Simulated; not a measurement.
**CsGeCl3: a relaxation**

The task: find the equilibrium cell of CsGeCl3.

Computed with an electronic-structure code (DFT PBE, scalar-relativistic, plane waves, PAW, unless a step's input says otherwise).

## Step 1: The structure to begin with

It takes space group R3m (No. 160, trigonal). The conventional cell has a = 7.694 Å, b = 7.694 Å, c = 9.535 Å, α = 90.00°, β = 90.00°, γ = 120.00°. Around Cs (site symmetry 3m) lie 12 Cl at 3.86 to 3.90 Å. Around Ge (site symmetry 3m) lie 3 Cl at 2.37 Å. Cl (site symmetry m) is surrounded by 1 Ge at 2.37 Å.

As a file:

```cif
data_structure
_symmetry_space_group_name_H-M 'R3m:H'
_symmetry_Int_Tables_number 160
_cell_length_a 7.6936
_cell_length_b 7.6936
_cell_length_c 9.5349
_cell_angle_alpha 90.000
_cell_angle_beta 90.000
_cell_angle_gamma 120.000
_cell_volume 488.78
loop_
_atom_site_label
_atom_site_type_symbol
_atom_site_symmetry_multiplicity
_atom_site_Wyckoff_symbol
_atom_site_fract_x
_atom_site_fract_y
_atom_site_fract_z
_atom_site_occupancy
Cs1 Cs 3 a 0.33333 0.66667 0.66507 1
Ge1 Ge 3 a 0.33333 0.66667 0.18220 1
Cl1 Cl 9 b 0.18269 0.36538 0.31402 1
```

Source of the structure: the Materials Project (structure only).

## Step 2: Probe: one point at the start

Input file input.yaml:

```yaml
crystal:
  lattice:
    - [3.8468163907, 2.2209604787, 3.1783005336]
    - [-3.8468163907, 2.2209604787, 3.1783005336]
    - [0.0, -4.4419209574, 3.1783005336]
  atoms:
    - { symbol: Cs, position: [0.99840335, 0.99840335, 0.99840335] }
    - { symbol: Ge, position: [0.51553315, 0.51553315, 0.51553315] }
    - { symbol: Cl, position: [0.49671267, 0.49671267, 0.94863817] }
    - { symbol: Cl, position: [0.49671267, 0.94863817, 0.49671267] }
    - { symbol: Cl, position: [0.94863817, 0.49671267, 0.49671267] }
basis:
  ecutwfc: 420
kpoints:
  mp_grid: { grid: [3, 3, 3] }
hamiltonian:
  xc: pbe
scf:
  occupations: { method: gaussian, width: 0.1 }
output:
  forces: true
  stress: true
  eigenvalues: true
```

Started as:

```
$ dft run input.yaml --threads 4 --pin off --max-ram 9216MiB --backend cpu --events-out ev --progress --plain --runs-dir out
```

Log:

```text
Warning: RAYON_NUM_THREADS=4 ignored (pool sized by the plan → 4); use --threads N
Engine: dft, aarch64-unknown-linux-gnu
Pseudopotentials: kind: paw
Pseudopotential: Cs, paw, valence charge 9, recommended cutoff 420 eV (normal), Cs.paw
Pseudopotential: Ge, paw, valence charge 14, recommended cutoff 420 eV (normal), Ge.paw
Pseudopotential: Cl, paw, valence charge 7, recommended cutoff 420 eV (normal), Cl.paw
Functional definition: PBE
  parameter kappa = 0.804
  parameter beta = 0.06672455060314922
  exchange = pbe_x(kappa = kappa, mu = beta*pi^2/3)
  correlation = pbe_c(beta = beta)
Crystal: 5 atoms, lattice volume = 162.925 Å³
Basis set: ecut = 420 eV, 3179 PW (Γ), exchange–correlation on 80×80×80 points (8 copies of the dense FFT grid, shifted against one another)
Bands: 27, of which v1, the nominal top of the filled ones, is band 22 counted from 1 (21 counted from 0)
Symmetry: 6 space group operations
Space group: R3m (ITA 160), of the structure as read, at distance tolerance 5.5e-5 Å
k-points: 6 of 27 (time reversal used)
Non-local potential: Cs, projectors of the file, l = 0: 3, l = 1: 2, l = 2: 2, l = 3: 2
Non-local potential: Ge, projectors of the file, l = 0: 2, l = 1: 2, l = 2: 3, l = 3: 1
Non-local potential: Cl, projectors of the file, l = 0: 2, l = 1: 2, l = 2: 2
PAW form: soft (Blöchl's): semilocal exchange-correlation on the pseudo side does not see the compensation charge
PAW one-centre angular grid: Cs, 194 points (default); XC on 64 Gauss nodes
PAW one-centre angular grid: Ge, 590 points (default); XC on 64 Gauss nodes
PAW one-centre angular grid: Cl, 110 points (default); XC on 64 Gauss nodes
Initial density: superposition of atomic densities (neutral atoms: chi_scale 0, normalization atom), corrected by the library's trained network
Initial wavefunctions: pseudopotential atomic-orbital guess
Functional: x = pbe(κ = 0.804, μ = 0.2195149727645171), c = pbe(β = 0.06672455060314922)
SCF iter   1: F=—  HF=-13211.113113 eV  |F-HF|=—  |Δ(HF+E_count)|=         —  Δρ=9.09e-4  dr2=1.84e-3  ethr=1.77e-3  ⟨swp⟩=7.0  Hψ=745  notcnv=0
preconditioner: auto → Resta (q_TF=auto, 2.193 Å⁻¹)  ε∞=3.2  [insulator: Δε(μ)=3.890 eV  Ē_g=10.989 eV  σ=0.100 eV  W_gap=1.00  n_scr=26 (ndim 8)  ℏωp=16.5 eV  f_vac=0.066  D(μ)=0.00/eV (n_scr^D=0)  ε∞_Penn≈3.2]
SCF iter   2: F=—  HF=-13211.111653 eV  |F-HF|=—  |Δ(HF+E_count)|=   1.46e-3  Δρ=4.68e-4  dr2=2.85e-4  ethr=4.17e-6  ⟨swp⟩=2.8  Hψ=331  notcnv=0
SCF iter   3: F=—  HF=-13211.111790 eV  |F-HF|=—  |Δ(HF+E_count)|=   1.37e-4  Δρ=2.14e-4  dr2=6.01e-5  ethr=6.48e-7  ⟨swp⟩=2.3  Hψ=249  notcnv=0
SCF iter   4: F=—  HF=-13211.111862 eV  |F-HF|=—  |Δ(HF+E_count)|=   7.16e-5  Δρ=4.00e-5  dr2=3.29e-6  ethr=1.37e-7  ⟨swp⟩=2.2  Hψ=254  notcnv=0
SCF iter   5: F=—  HF=-13211.111865 eV  |F-HF|=—  |Δ(HF+E_count)|=   3.22e-6  Δρ=1.62e-5  dr2=5.76e-7  ethr=7.49e-9  ⟨swp⟩=2.0  Hψ=288  notcnv=0
SCF iter   6: F=-13211.111866 eV  HF=-13211.111866 eV  |F-HF|=7.30e-8  |Δ(HF+E_count)|=   5.62e-7  Δρ=5.10e-6  dr2=4.82e-8  ethr=2.27e-10  ⟨swp⟩=7.7  Hψ=853  notcnv=0
SCF 1 converged in 6 iterations: F = -13211.111866 eV  dr2 = 4.82e-8
SCF converged after 6 iterations
Free energy (F): -13211.111866 eV
Harris-Foulkes:  -13211.111866 eV  (|F-HF|=7.30e-8)
Internal energy: -13211.111866 eV  (E = F + TS)
E sigma→0 (E₀):  -13211.111866 eV
Fermi energy:    4.791480 eV
--- Per-component energies (eV) ---
  E_band       = -332.453341
  E_kinetic    = 734.391461
  E_local      = -4204.987190  (includes V_loc(G=0)·N_el)
  E_nonlocal   = 529.156637
  E_hartree    = 1739.382325
  E_xc         = -571.344186
  E_vxc        = -556.775035  (∫ρ·V_xc dr)
  E_paw        = -9058.295813  (= ΣΔE_a)
  E_vpaw       = -312.999422  (= ΣTr[D̂ρ^β])
  E_aug_tail   = 0.000586  (compensation charges beyond the density's cutoff)
  E_ewald      = -2379.415687
  E_smearing   = -0.000000  (= −TS)
  E_closure    = -0.000000  (closes the sum)
  Σ components = -13211.111866   (vs F -13211.111866, Δ=0.00e0)
--- Forces (eV/Å), atoms counted from 1 ---
  atom   1  Cs     0.00000000    -0.00000000     0.00868718
  atom   2  Ge     0.00000000     0.00000000    -0.40561234
  atom   3  Cl    -0.00000000    -0.27231546     0.13230224
  atom   4  Cl    -0.23583211     0.13615773     0.13230224
  atom   5  Cl     0.23583211     0.13615773     0.13230224
  max |Σ_I F_I| component: 1.84e-5 eV/Å
--- Stress (GPa, compression-positive) ---
        0.915222      -0.000000       0.000000
       -0.000000       0.915222       0.000000
        0.000000       0.000000       0.744209
  P = ⅓ Tr σ = 0.8582 GPa (8.582 kbar)
--- Band table (eV; the first three rows and the last of 6) ---
  k-point 0: bands = ["-20.8049", "-20.8049", "-20.7672", "-20.7672", "-20.7451", "-17.4398", "-11.8520", "-11.0342", "-11.0342", "-4.2670", "-4.2633", "-4.2633", "-3.3514", "-1.1967", "-1.1967", "-0.3045", "0.9385", "0.9385", "1.1176", "1.2173", "1.2173", "1.4234", "7.3731", "8.1244", "8.1244", "8.7580", "8.9642"]
  k-point 1: bands = ["-20.8049", "-20.8042", "-20.7673", "-20.7670", "-20.7452", "-17.4371", "-11.7685", "-11.1365", "-11.0318", "-4.2552", "-4.2411", "-4.2349", "-3.7955", "-1.1545", "-1.0006", "0.1745", "0.7368", "0.9057", "1.0053", "1.0967", "1.1508", "1.8834", "7.3783", "8.2862", "8.7389", "8.9414", "9.0885"]
  k-point 2: bands = ["-20.8046", "-20.8039", "-20.7672", "-20.7669", "-20.7452", "-17.4349", "-11.6844", "-11.1606", "-11.0943", "-4.3191", "-4.2773", "-4.2218", "-4.1692", "-1.0582", "-0.2794", "0.0314", "0.5966", "0.7147", "1.0175", "1.1200", "1.3898", "2.3805", "7.0706", "7.1364", "8.8324", "8.9420", "9.2824"]
  k-point 5: bands = ["-20.8039", "-20.8039", "-20.7669", "-20.7669", "-20.7452", "-17.4329", "-11.6049", "-11.1655", "-11.1558", "-4.6529", "-4.3031", "-4.3009", "-4.2579", "-0.3869", "-0.2232", "0.2717", "0.4479", "0.4713", "1.2163", "1.3481", "1.4126", "2.8471", "6.7378", "6.7589", "7.0101", "9.1023", "9.5062"]
```

Wall time 1.5 s (4 threads of Arm Neoverse V1, shared host); peak memory 0.42 GiB.

The probe gives pressure 0.9 GPa, largest force 0.41 eV/Å, gap on this mesh 3.89 eV. The gap decides the next run's mesh: 6×6×6 points and a smearing of 0.02 eV.

(Part 1 of 3 ends here.)
